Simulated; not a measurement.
# CH₆FNSi₂: single points with varied inputs

Aim: run CH₆FNSi₂ under a spread of inputs, and see what each costs and gives.

Program: an electronic-structure code, Gaussian basis. Level of theory: the settings change from run to run. These are calculated values, not measurements.

## (1) The geometry

An earlier PBE0-D4 in a triple-zeta def2 set relaxation fixed the geometry.

SMILES `N[Si]1(F)C[SiH2]1`, 11 atoms, charge 0, spin multiplicity 1.

Atoms are counted from 1 here; the program's logs count them from 0.

Bond lengths: N1–Si2 1.694 Å, N1–H6 1.006 Å, N1–H7 1.008 Å, Si2–F3 1.602 Å, Si2–C4 1.855 Å, Si2–Si5 2.230 Å, C4–Si5 1.939 Å, C4–H8 1.090 Å, C4–H9 1.088 Å, Si5–H10 1.483 Å, Si5–H11 1.483 Å. Angles: Si2–N1–H6 121.3°, Si2–N1–H7 121.5°, H6–N1–H7 112.0°, N1–Si2–F3 114.5°, N1–Si2–C4 116.4°, N1–Si2–Si5 121.5°, F3–Si2–C4 114.0°, F3–Si2–Si5 120.6°, C4–Si2–Si5 55.8°, Si2–C4–Si5 72.0°, Si2–C4–H8 117.7°, Si2–C4–H9 119.5°, Si5–C4–H8 113.5°, Si5–C4–H9 117.3°, H8–C4–H9 111.5°, Si2–Si5–C4 52.3°, Si2–Si5–H10 122.9°, Si2–Si5–H11 123.4° and more.

## (2) r2SCANh/def2-TZVP

Options: atoms shaken by 0.03 Å, a grid of angular degree 23, high accuracy.

The input, in.yaml:

```yaml
crystal:
  periodic: [false, false, false]
  atoms:
    - {symbol: N, position_ang: [0.448646, 1.792230, 0.859131]}
    - {symbol: Si, position_ang: [0.431258, 0.074110, 0.641218]}
    - {symbol: F, position_ang: [1.138062, -0.734297, 1.937626]}
    - {symbol: C, position_ang: [-1.027727, -0.710655, -0.052989]}
    - {symbol: Si, position_ang: [0.391749, -0.893887, -1.354241]}
    - {symbol: H, position_ang: [1.248553, 2.272797, 0.688173]}
    - {symbol: H, position_ang: [-0.257567, 2.215778, 1.463809]}
    - {symbol: H, position_ang: [-1.395474, -1.631725, 0.398442]}
    - {symbol: H, position_ang: [-1.891766, -0.101031, -0.228886]}
    - {symbol: H, position_ang: [0.208097, -0.044763, -2.593228]}
    - {symbol: H, position_ang: [0.776493, -2.256283, -1.652548]}
basis:
  gaussian: {orbitals: def2-TZVP, final_grid: {core_spheres: 8, valence_spheres: 7, degree: 23}}
hamiltonian: {xc: {name: r2SCANh}}
accuracy: high
output: {forces: true}
```

Run with:

```bash
$ dft run in.yaml --threads 4 --pin off --events-out ev --progress --plain --max-ram 10444MiB
```

Output (excerpt; [...] marks lines left out):

```text
Functional definition: r2SCANh
  name "r2SCANh"
  cite "Bursch, Neugebauer, Ehlert & Grimme, J. Chem. Phys. 156, 134105 (2022) doi:10.1063/5.0086040"
  cite "Furness, Kaplan, Ning, Perdew & Sun, J. Phys. Chem. Lett. 11, 8208 (2020) doi:10.1021/acs.jpclett.0c02405"
  cite "Furness, Kaplan, Ning, Perdew & Sun, J. Phys. Chem. Lett. 11, 9248 (2020) doi:10.1021/acs.jpclett.0c03077"
  parent r2scan
[...]
3657 factors; integrals over basis functions are off by at most 5.5e-9 eV
[...]
mean field -21096.68432406 eV, -775.2888490630 hartree, gradient 4.1e-8 eV, S^2 0.000000; 0 other end points of the search recorded, 0 dependent functions left out
[...]
reference -21096.68432501 eV, -775.2888490978 hartree; 28, 28 occupied and 175, 175 virtual orbitals, 3657 factors
Total energy: -21096.68432501 eV, -775.2888490978 hartree
Atom 0 at     0.448646     1.792230     0.859131 Å, force    -3.297031    -2.932420     0.568124 eV/Å
Atom 1 at     0.431258     0.074110     0.641218 Å, force     2.072041     0.425071     2.213198 eV/Å
Atom 2 at     1.138062    -0.734297     1.937626 Å, force    -0.975404     0.950901    -1.582691 eV/Å
Atom 3 at    -1.027727    -0.710655    -0.052989 Å, force    -0.847470    -0.674641     0.238973 eV/Å
Atom 4 at     0.391749    -0.893887    -1.354241 Å, force    -0.280467     1.043563    -0.505569 eV/Å
Atom 5 at     1.248553     2.272797     0.688173 Å, force     2.426895     1.868103    -0.308302 eV/Å
Atom 6 at    -0.257567     2.215778     1.463809 Å, force     0.760094     0.003363    -0.426449 eV/Å
Atom 7 at    -1.395474    -1.631725     0.398442 Å, force     0.283904    -0.143934    -0.044860 eV/Å
Atom 8 at    -1.891766    -0.101031    -0.228886 Å, force    -0.356245     0.430519    -0.447165 eV/Å
Atom 9 at     0.208097    -0.044763    -2.593228 Å, force     0.057542    -0.378632     0.397300 eV/Å
Atom 10 at     0.776493    -2.256283    -1.652548 Å, force     0.156141    -0.591894    -0.102558 eV/Å
Dipole moment:    -0.225683     0.336367    -0.096189 e Å
```

Wall time 4.2 s (4 threads of AMD EPYC 9R45, shared host); peak memory 1.2 GiB.

Largest force 4.449 eV/Å, dipole 2.00 D.

## (3) revPBE/def2-TZVPP

This run has multiplicity 3, D3(BJ) dispersion.

The input, in.yaml:

```yaml
crystal:
  periodic: [false, false, false]
  atoms:
    - {symbol: N, position_ang: [0.442455, 1.754077, 0.852686]}
    - {symbol: Si, position_ang: [0.476326, 0.071867, 0.657489]}
    - {symbol: F, position_ang: [1.108548, -0.728594, 1.893242]}
    - {symbol: C, position_ang: [-1.054869, -0.707162, -0.041581]}
    - {symbol: Si, position_ang: [0.356990, -0.869189, -1.361108]}
    - {symbol: H, position_ang: [1.266978, 2.313403, 0.712170]}
    - {symbol: H, position_ang: [-0.213143, 2.198914, 1.475537]}
    - {symbol: H, position_ang: [-1.372472, -1.663064, 0.374096]}
    - {symbol: H, position_ang: [-1.906737, -0.080162, -0.297623]}
    - {symbol: H, position_ang: [0.182877, -0.083040, -2.606937]}
    - {symbol: H, position_ang: [0.778246, -2.264251, -1.637270]}
basis:
  gaussian: {orbitals: def2-TZVPP}
magnetization: {spin_polarized: true, initial_magnetization: 2}
hamiltonian: {xc: {name: revPBE}, dispersion: d3bj}
output: {forces: true}
```

Launched as before.

Output (excerpt; [...] marks lines left out):

```text
Functional definition: revPBE
  name "revPBE"
  cite "Zhang & Yang, Phys. Rev. Lett. 80, 890 (1998) doi:10.1103/PhysRevLett.80.890"
  cite "Perdew, Burke & Ernzerhof, Phys. Rev. Lett. 77, 3865 (1996) doi:10.1103/PhysRevLett.77.3865"
[...]
1421 factors; their error is unknown
[...]
mean field -21092.21734264 eV, -775.1246905235 hartree, gradient 1.1e-5 eV, S^2 2.006007; 6 other end points of the search recorded, 0 dependent functions left out
[...]
reference -21092.21740640 eV, -775.1246928669 hartree; 29, 27 occupied and 232, 234 virtual orbitals, 1421 factors
Total energy: -21092.82588177 eV, -775.1470539242 hartree
Atom 0 at     0.442455     1.754077     0.852686 Å, force    -0.192951     0.219732    -0.414799 eV/Å
Atom 1 at     0.476326     0.071867     0.657489 Å, force     0.310848     1.601259     3.711843 eV/Å
Atom 2 at     1.108548    -0.728594     1.893242 Å, force     0.191284    -0.861257     1.361240 eV/Å
Atom 3 at    -1.054869    -0.707162    -0.041581 Å, force     0.755584     0.137642    -0.069284 eV/Å
Atom 4 at     0.356990    -0.869189    -1.361108 Å, force    -0.980338    -1.901775    -4.628799 eV/Å
Atom 5 at     1.266978     2.313403     0.712170 Å, force     0.350789     0.157362     0.043484 eV/Å
Atom 6 at    -0.213143     2.198914     1.475537 Å, force    -0.565739     0.393568     0.200888 eV/Å
Atom 7 at    -1.372472    -1.663064     0.374096 Å, force     0.381644    -0.245927     0.033339 eV/Å
Atom 8 at    -1.906737    -0.080162    -0.297623 Å, force     0.067257     0.503947    -0.294563 eV/Å
Atom 9 at     0.182877    -0.083040    -2.606937 Å, force    -0.463574     0.117944    -0.213464 eV/Å
Atom 10 at     0.778246    -2.264251    -1.637270 Å, force     0.145196    -0.122492     0.270117 eV/Å
Dipole moment:    -0.209086     0.375073     0.179194 e Å
```

Run time: 3.9 s. Hardware: 4 threads of AMD EPYC 9R45, shared host; peak memory 0.91 GiB.

Largest force 5.099 eV/Å, dipole 2.23 D, ⟨S²⟩ 2.006.

## (4) revPBE0/6-31G

Set apart from the defaults: a point charge of -1.00 e beside it, D4 dispersion, high accuracy.

in.yaml: that of step 3 with these lines changed.

```diff
@@ -15,5 +15,5 @@
 basis:
-  gaussian: {orbitals: def2-TZVPP}
-magnetization: {spin_polarized: true, initial_magnetization: 2}
-hamiltonian: {xc: {name: revPBE}, dispersion: d3bj}
+  gaussian: {orbitals: 6-31G, point_charges: [{charge: -1.00, position_ang: [5.572, -0.602, 0.140]}]}
+hamiltonian: {xc: {name: revPBE0}, dispersion: d4}
+accuracy: high
 output: {forces: true}
```

Launched as before.

Output (excerpt; [...] marks lines left out):

```text
Functional definition: revPBE0
  name "revPBE0"
  cite "Zhang & Yang, Phys. Rev. Lett. 80, 890 (1998) doi:10.1103/PhysRevLett.80.890"
  cite "Adamo & Barone, J. Chem. Phys. 110, 6158 (1999) doi:10.1063/1.478522"
  cite "Perdew, Burke & Ernzerhof, Phys. Rev. Lett. 77, 3865 (1996) doi:10.1103/PhysRevLett.77.3865"
[...]
1662 factors; integrals over basis functions are off by at most 5.4e-9 eV
[...]
mean field -21088.26276356 eV, -774.9793624229 hartree, gradient 1.3e-8 eV, S^2 0.000000; 0 other end points of the search recorded, 0 dependent functions left out
[...]
reference -21088.26276716 eV, -774.9793625553 hartree; 28, 28 occupied and 37, 37 virtual orbitals, 1662 factors
Total energy: -21088.86206264 eV, -775.0013862579 hartree
Atom 0 at     0.442455     1.754077     0.852686 Å, force    -0.010094     1.577335     0.535261 eV/Å
Atom 1 at     0.476326     0.071867     0.657489 Å, force    -0.343563     0.687302    -2.430780 eV/Å
Atom 2 at     1.108548    -0.728594     1.893242 Å, force     1.254945    -1.799421     2.874680 eV/Å
Atom 3 at    -1.054869    -0.707162    -0.041581 Å, force    -1.339487    -0.363422     0.080108 eV/Å
Atom 4 at     0.356990    -0.869189    -1.361108 Å, force     0.604790    -0.220243    -0.669825 eV/Å
Atom 5 at     1.266978     2.313403     0.712170 Å, force     0.142693     0.017010    -0.196046 eV/Å
Atom 6 at    -0.213143     2.198914     1.475537 Å, force    -0.164114     0.051793    -0.033024 eV/Å
Atom 7 at    -1.372472    -1.663064     0.374096 Å, force    -0.073537    -0.032327     0.071813 eV/Å
Atom 8 at    -1.906737    -0.080162    -0.297623 Å, force    -0.064029     0.060987     0.043542 eV/Å
Atom 9 at     0.182877    -0.083040    -2.606937 Å, force    -0.063770     0.209575    -0.226708 eV/Å
Atom 10 at     0.778246    -2.264251    -1.637270 Å, force     0.068520    -0.241499    -0.015172 eV/Å
Dipole moment:     0.061307     0.408130    -0.070827 e Å
```

It took 1.4 s on 4 threads of AMD EPYC 9R45, shared host; peak memory 0.51 GiB.

Largest force 3.616 eV/Å, dipole 2.01 D.

## (5) r2SCAN0/aug-cc-pVTZ

Set apart from the defaults: a grid of angular degree 11, the search for lower states set to off.

in.yaml: that of step 4 with these lines changed.

```diff
@@ -15,5 +15,5 @@
 basis:
-  gaussian: {orbitals: 6-31G, point_charges: [{charge: -1.00, position_ang: [5.572, -0.602, 0.140]}]}
-hamiltonian: {xc: {name: revPBE0}, dispersion: d4}
-accuracy: high
+  gaussian: {orbitals: aug-cc-pVTZ, final_grid: {core_spheres: 5, valence_spheres: 4, degree: 11}}
+hamiltonian: {xc: {name: r2SCAN0}}
+scf: {lower_state_search: off}
 output: {forces: true}
```

Launched as before.

Output (excerpt; [...] marks lines left out):

```text
Functional definition: r2SCAN0
  name "r2SCAN0"
  cite "Bursch, Neugebauer, Ehlert & Grimme, J. Chem. Phys. 156, 134105 (2022) doi:10.1063/5.0086040"
  cite "Furness, Kaplan, Ning, Perdew & Sun, J. Phys. Chem. Lett. 11, 8208 (2020) doi:10.1021/acs.jpclett.0c02405"
  cite "Furness, Kaplan, Ning, Perdew & Sun, J. Phys. Chem. Lett. 11, 9248 (2020) doi:10.1021/acs.jpclett.0c03077"
  parent r2scan
[...]
1705 factors; their error is unknown
[...]
mean field -21096.51574523 eV, -775.2826539053 hartree, gradient 4.9e-6 eV, S^2 0.000000; 0 other end points of the search recorded, 0 dependent functions left out
[...]
reference -21096.51576636 eV, -775.2826546817 hartree; 28, 28 occupied and 348, 348 virtual orbitals, 1705 factors
Total energy: -21096.51576636 eV, -775.2826546817 hartree
Atom 0 at     0.442455     1.754077     0.852686 Å, force     0.004367     0.300018     0.124843 eV/Å
[...]
Atom 2 at     1.108548    -0.728594     1.893242 Å, force     0.040845    -0.005796     0.023192 eV/Å
Atom 3 at    -1.054869    -0.707162    -0.041581 Å, force    -0.341770    -0.114926    -0.157773 eV/Å
Atom 4 at     0.356990    -0.869189    -1.361108 Å, force     0.068371    -0.069964    -0.077353 eV/Å
Atom 5 at     1.266978     2.313403     0.712170 Å, force    -0.184965    -0.173951     0.039763 eV/Å
Atom 6 at    -0.213143     2.198914     1.475537 Å, force     0.146491    -0.080103    -0.113883 eV/Å
Atom 7 at    -1.372472    -1.663064     0.374096 Å, force     0.093530     0.178591     0.046449 eV/Å
Atom 8 at    -1.906737    -0.080162    -0.297623 Å, force     0.259762    -0.052125     0.100543 eV/Å
Atom 9 at     0.182877    -0.083040    -2.606937 Å, force     0.000618    -0.029479     0.068559 eV/Å
Atom 10 at     0.778246    -2.264251    -1.637270 Å, force    -0.018177     0.077080     0.004749 eV/Å
Dipole moment:    -0.129034     0.365007    -0.030951 e Å
Checks for a lower state left out: stability, starts, cluster_reference, orbital_swaps, neighbouring_geometries, increment
```

Wall time 3.4 s (4 threads of AMD EPYC 9R45, shared host); peak memory 1.7 GiB.

Largest force 0.394 eV/Å, dipole 1.87 D.

(Continued in part 2 of 2.)
